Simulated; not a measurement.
# C₃H₁₂BNSi: inputs that go wrong

Aim: try 4 inputs for C₃H₁₂BNSi as typed, read how each ends, and find what has to change.

Program: an electronic-structure code, Gaussian basis. Level of theory: the settings change from run to run. These are calculated values, not measurements.

1 further run of the same task is left out (it didn't finish). Runs told in other sessions of the task aren't counted.

## 1. The geometry

An earlier PBE0-D4 in a triple-zeta def2 set relaxation fixed the geometry.

SMILES `BN(C)[SiH](C)C`, 18 atoms, charge 0, spin multiplicity 1.

Atoms are counted from 1 here; the program's logs count them from 0.

Bond lengths: B1–N2 1.393 Å, B1–H7 1.197 Å, B1–H8 1.201 Å, N2–C3 1.458 Å, N2–Si4 1.764 Å, C3–H9 1.095 Å, C3–H10 1.090 Å, C3–H11 1.095 Å, Si4–C5 1.868 Å, Si4–C6 1.860 Å, Si4–H12 1.493 Å, C5–H13 1.093 Å, C5–H14 1.092 Å, C5–H15 1.093 Å, C6–H16 1.092 Å, C6–H17 1.091 Å, C6–H18 1.094 Å. Angles: N2–B1–H7 119.9°, N2–B1–H8 119.4°, H7–B1–H8 120.7°, B1–N2–C3 121.0°, B1–N2–Si4 123.8°, C3–N2–Si4 115.2°, N2–C3–H9 111.4°, N2–C3–H10 109.9°, N2–C3–H11 111.0°, H9–C3–H10 108.2°, H9–C3–H11 107.7°, H10–C3–H11 108.6°, N2–Si4–C5 109.7°, N2–Si4–C6 111.8°, N2–Si4–H12 105.8°, C5–Si4–C6 111.1°, C5–Si4–H12 108.3°, C6–Si4–H12 109.9° and more.

## 2. Attempt 1

in.yaml reads:

```yaml
crystal:
  periodic: [false, false, false]
  atoms:
    - {symbol: B, position_ang: [-0.919535, -0.092432, 1.887549]}
    - {symbol: N, position_ang: [-0.019179, -0.470666, 0.908880]}
    - {symbol: C, position_ang: [1.076336, -1.358644, 1.357602]}
    - {symbol: Si, position_ang: [-0.088125, -0.117841, -0.780757]}
    - {symbol: C, position_ang: [1.331574, 0.992647, -1.280632]}
    - {symbol: C, position_ang: [-1.666361, 0.611162, -1.222237]}
    - {symbol: H, position_ang: [-1.898359, 0.592162, 1.488984]}
    - {symbol: H, position_ang: [-0.839958, -0.377885, 3.029282]}
    - {symbol: H, position_ang: [2.075622, -0.876463, 1.101035]}
    - {symbol: H, position_ang: [0.997922, -1.519286, 2.436446]}
    - {symbol: H, position_ang: [1.098466, -2.332821, 0.736875]}
    - {symbol: H, position_ang: [0.073213, -1.437865, -1.541524]}
    - {symbol: H, position_ang: [1.263159, 1.910098, -0.668574]}
    - {symbol: H, position_ang: [2.277864, 0.568598, -0.962871]}
    - {symbol: H, position_ang: [1.325759, 1.233431, -2.370176]}
    - {symbol: H, position_ang: [-1.834276, 1.680655, -0.782042]}
    - {symbol: H, position_ang: [-2.562757, 0.079874, -0.973076]}
    - {symbol: H, position_ang: [-1.647766, 0.776989, -2.362321]}
basis:
  gaussian: {orbitals: aug-pcseg-2, final_grid: {core_spheres: 8, valence_spheres: 7, degree: 23}}
hamiltonian: {xc: {name: wB97X-V}}
accuracy: high
output: {forces: true}
```

The run is started by

```console
dft run in.yaml --threads 4 --pin off --events-out ev --progress --plain --max-ram 11315MiB
```

The program printed:

```text
Functional definition: wB97X-V
  name "wB97X-V"
  cite "Mardirossian & Head-Gordon, Phys. Chem. Chem. Phys. 16, 9904 (2014) doi:10.1039/C3CP54374A"
  cite "Becke, J. Chem. Phys. 107, 8554 (1997) doi:10.1063/1.475007"
  cite "Vydrov & Van Voorhis, J. Chem. Phys. 133, 244103 (2010) doi:10.1063/1.3521275"
  parameter omega = 0.3/bohr
  parameter cx = 0.167
  parameter cx1 = 0.603
  parameter cx2 = 1.194
  parameter css0 = 0.556
  parameter css1 = -0.257
  parameter cos0 = 1.219
  parameter cos1 = -1.850
  parameter b = 6.0
  parameter c = 0.01
  exchange = spin_sum(e_x_unif_sr(omega)*poly(b97_u_x, 1 - cx, cx1, cx2)) + cx*exact_x_sr(omega) + exact_x_lr(omega)
  correlation = spin_sum(e_c_pw_same_spin*poly(b97_u_same, css0, css1))
      + integral(e_c_pw_opposite_spin*poly(b97_u_opposite, cos0, cos1)) + vv10(b, c)
Error: with its integrals the run needs 16.18 GiB of memory, and 11.04 GiB are given
refused for memory
```

It took 0.2 s on 4 threads of Arm Neoverse V2, shared host.

Diagnosis: The program refused the input before any cycle. It says: «with its integrals the run needs 16.18 GiB of memory, and 11.04 GiB are given» The job doesn't fit into the memory allowed. It asks for 16.18 GiB, and 11.04 GiB are there. Its coordinates are also moved off the relaxed structure.

## 3. Attempt 2

in.yaml reads:

```yaml
crystal:
  periodic: [false, false, false]
  atoms:
    - {symbol: B, position_ang: [-0.973092, -0.066783, 1.856600]}
    - {symbol: N, position_ang: [-0.031222, -0.504254, 0.928429]}
    - {symbol: C, position_ang: [1.103063, -1.323492, 1.339630]}
    - {symbol: Si, position_ang: [-0.092404, -0.114521, -0.790475]}
    - {symbol: C, position_ang: [1.343096, 0.994622, -1.235960]}
    - {symbol: C, position_ang: [-1.713080, 0.663763, -1.265919]}
    - {symbol: H, position_ang: [-1.892892, 0.611642, 1.499566]}
    - {symbol: H, position_ang: [-0.851079, -0.375532, 3.010587]}
    - {symbol: H, position_ang: [2.052586, -0.805417, 1.171459]}
    - {symbol: H, position_ang: [1.025992, -1.556084, 2.402007]}
    - {symbol: H, position_ang: [1.133039, -2.262768, 0.778170]}
    - {symbol: H, position_ang: [0.077093, -1.413324, -1.507865]}
    - {symbol: H, position_ang: [1.269084, 1.951683, -0.712762]}
    - {symbol: H, position_ang: [2.303045, 0.540824, -0.979444]}
    - {symbol: H, position_ang: [1.350269, 1.195831, -2.310638]}
    - {symbol: H, position_ang: [-1.847599, 1.638509, -0.793032]}
    - {symbol: H, position_ang: [-2.558466, 0.031798, -0.987976]}
    - {symbol: H, position_ang: [-1.735134, 0.805002, -2.350379]}
basis:
  gaussian: {orbitals: def2-TZVPD}
hamiltonian: {xc: {name: HF}, dispersion: d4}
```

Launched as before.

The program printed:

```text
Functional definition: HF
  name "HF"
  cite "Fock, Z. Phys. 61, 126 (1930) doi:10.1007/BF01340294"
  parent pbe
  exchange = exact_x
  correlation = 0
2134 factors; their error is unknown
mean field evaluation 1: about -13295.8395 eV, gradient 4.5e1 eV
mean field evaluation 2: about -13300.1784 eV, gradient 2.1e1 eV
mean field evaluation 4: about -13301.2274 eV, gradient 1.6e0 eV
mean field evaluation 8: about -13301.2347 eV, gradient 5.3e-2 eV
mean field -13301.31602552 eV, -488.8143479821 hartree, gradient 1.9e-5 eV, S^2 0.000000; 0 other end points of the search recorded, 0 dependent functions left out
reference -13301.31602552 eV, -488.8143479821 hartree; 28, 28 occupied and 308, 308 virtual orbitals, 2134 factors
Total energy: -13302.73316198 eV, -488.8664267865 hartree
```

Wall time 2.2 s (4 threads of Arm Neoverse V2, shared host); peak memory 0.89 GiB.

The program accepted this input and the run converged.

## 4. Attempt 3

in.yaml reads:

```yaml
crystal:
  periodic: [false, false, false]
  atoms:
    - {symbol: B, position_ang: [-0.973092, -0.066783, 1.856600]}
    - {symbol: N, position_ang: [-0.031222, -0.504254, 0.928429]}
    - {symbol: C, position_ang: [1.103063, -1.323492, 1.339630]}
    - {symbol: Si, position_ang: [-0.092404, -0.114521, -0.790475]}
    - {symbol: C, position_ang: [1.343096, 0.994622, -1.235960]}
    - {symbol: C, position_ang: [-1.713080, 0.663763, -1.265919]}
    - {symbol: H, position_ang: [-1.892892, 0.611642, 1.499566]}
    - {symbol: H, position_ang: [-0.851079, -0.375532, 3.010587]}
    - {symbol: H, position_ang: [2.052586, -0.805417, 1.171459]}
    - {symbol: H, position_ang: [1.025992, -1.556084, 2.402007]}
    - {symbol: H, position_ang: [1.133039, -2.262768, 0.778170]}
    - {symbol: H, position_ang: [0.077093, -1.413324, -1.507865]}
    - {symbol: H, position_ang: [1.269084, 1.951683, -0.712762]}
    - {symbol: H, position_ang: [2.303045, 0.540824, -0.979444]}
    - {symbol: H, position_ang: [1.350269, 1.195831, -2.310638]}
    - {symbol: H, position_ang: [-1.847599, 1.638509, -0.793032]}
    - {symbol: H, position_ang: [-2.558466, 0.031798, -0.987976]}
    - {symbol: H, position_ang: [-1.735134, 0.805002, -2.350379]}
basis:
  gaussian: {orbitals: 6-31G, nuclear_model: gaussian}
hamiltonian: {xc: {name: HF}}
correlation: {active_space: {window: {electrons: 6, orbitals: 2}}}
output: {forces: true}
```

The command is unchanged.

The program printed:

```text
Functional definition: HF
  name "HF"
  cite "Fock, Z. Phys. 61, 126 (1930) doi:10.1007/BF01340294"
  parent pbe
  exchange = exact_x
  correlation = 0
1163 factors; integrals over basis functions are off by at most 2.3e-4 eV
mean field evaluation 1: about -13291.7323 eV, gradient 3.4e1 eV
mean field evaluation 2: about -13291.7275 eV, gradient 3.4e1 eV
mean field evaluation 4: about -13294.8315 eV, gradient 4.1e0 eV
mean field evaluation 8: about -13294.8765 eV, gradient 6.6e-5 eV
mean field -13294.87647086 eV, -488.5776987132 hartree, gradient 1.3e-6 eV, S^2 0.000000; 0 other end points of the search recorded, 0 dependent functions left out
reference -13294.87647086 eV, -488.5776987132 hartree; 28, 28 occupied and 54, 54 virtual orbitals, 1163 factors
Error: 6 electrons in 2 orbitals form no window around the highest filled level of the reference
```

It took 0.4 s on 4 threads of Arm Neoverse V2, shared host.

What is wrong: The run stopped with an error. The active space doesn't fit the electrons. To mend it, choose a window whose electrons and orbitals fit the reference.

## 5. Attempt 4

in.yaml reads:

```yaml
crystal:
  periodic: [true, true, true]
  atoms:
    - {symbol: B, position_ang: [-0.973092, -0.066783, 1.856600]}
    - {symbol: N, position_ang: [-0.031222, -0.504254, 0.928429]}
    - {symbol: C, position_ang: [1.103063, -1.323492, 1.339630]}
    - {symbol: Si, position_ang: [-0.092404, -0.114521, -0.790475]}
    - {symbol: C, position_ang: [1.343096, 0.994622, -1.235960]}
    - {symbol: C, position_ang: [-1.713080, 0.663763, -1.265919]}
    - {symbol: H, position_ang: [-1.892892, 0.611642, 1.499566]}
    - {symbol: H, position_ang: [-0.851079, -0.375532, 3.010587]}
    - {symbol: H, position_ang: [2.052586, -0.805417, 1.171459]}
    - {symbol: H, position_ang: [1.025992, -1.556084, 2.402007]}
    - {symbol: H, position_ang: [1.133039, -2.262768, 0.778170]}
    - {symbol: H, position_ang: [0.077093, -1.413324, -1.507865]}
    - {symbol: H, position_ang: [1.269084, 1.951683, -0.712762]}
    - {symbol: H, position_ang: [2.303045, 0.540824, -0.979444]}
    - {symbol: H, position_ang: [1.350269, 1.195831, -2.310638]}
    - {symbol: H, position_ang: [-1.847599, 1.638509, -0.793032]}
    - {symbol: H, position_ang: [-2.558466, 0.031798, -0.987976]}
    - {symbol: H, position_ang: [-1.735134, 0.805002, -2.350379]}
basis:
  gaussian: {orbitals: cc-pVDZ}
hamiltonian: {xc: {name: B3LYP5}}
output: {forces: true}
```

Same command.

The program printed:

```text
Error: YAML parse error: error: line 2 column 3: crystal: missing field `lattice` (a structure is typed as `lattice` and `atoms`, a molecule's as `atoms` in Å alone, or read from a run's directory, `checkpoint`)
 --> <input>:2:3
  |
1 | crystal:
2 |   periodic: [true, true, true]
  |   ^ crystal: missing field `lattice` (a structure is typed as `lattice` and `atoms`, a molecule's as `atoms` in Å alone, or read from a run's directory, `checkpoint`)
3 |   atoms:
4 |     - {symbol: B, position_ang: [-0.973092, -0.066783, 1.856600]}
  |
```

Run time: 0.05 s. Hardware: 4 threads of Arm Neoverse V2, shared host.

**Diagnosis.** The program refused the input. The molecule is marked periodic without a cell. To mend it, set periodic to false, or give a lattice.

## 6. How the tries ended

```
attempt                level                ended                                           cause    time
      1  wB97X-V/aug-pcseg-2              refused     the job doesn't fit into the memory allowed   0.2 s
      2        HF/def2-TZVPD            converged                                                   2.2 s
      3             HF/6-31G  stopped by an error      the active space doesn't fit the electrons   0.4 s
      4       B3LYP5/cc-pVDZ              refused  the molecule is marked periodic without a cell  0.05 s
```

In words: 2 refused, 1 converged, 1 stopped by an error. A refusal costs next to no computing time.
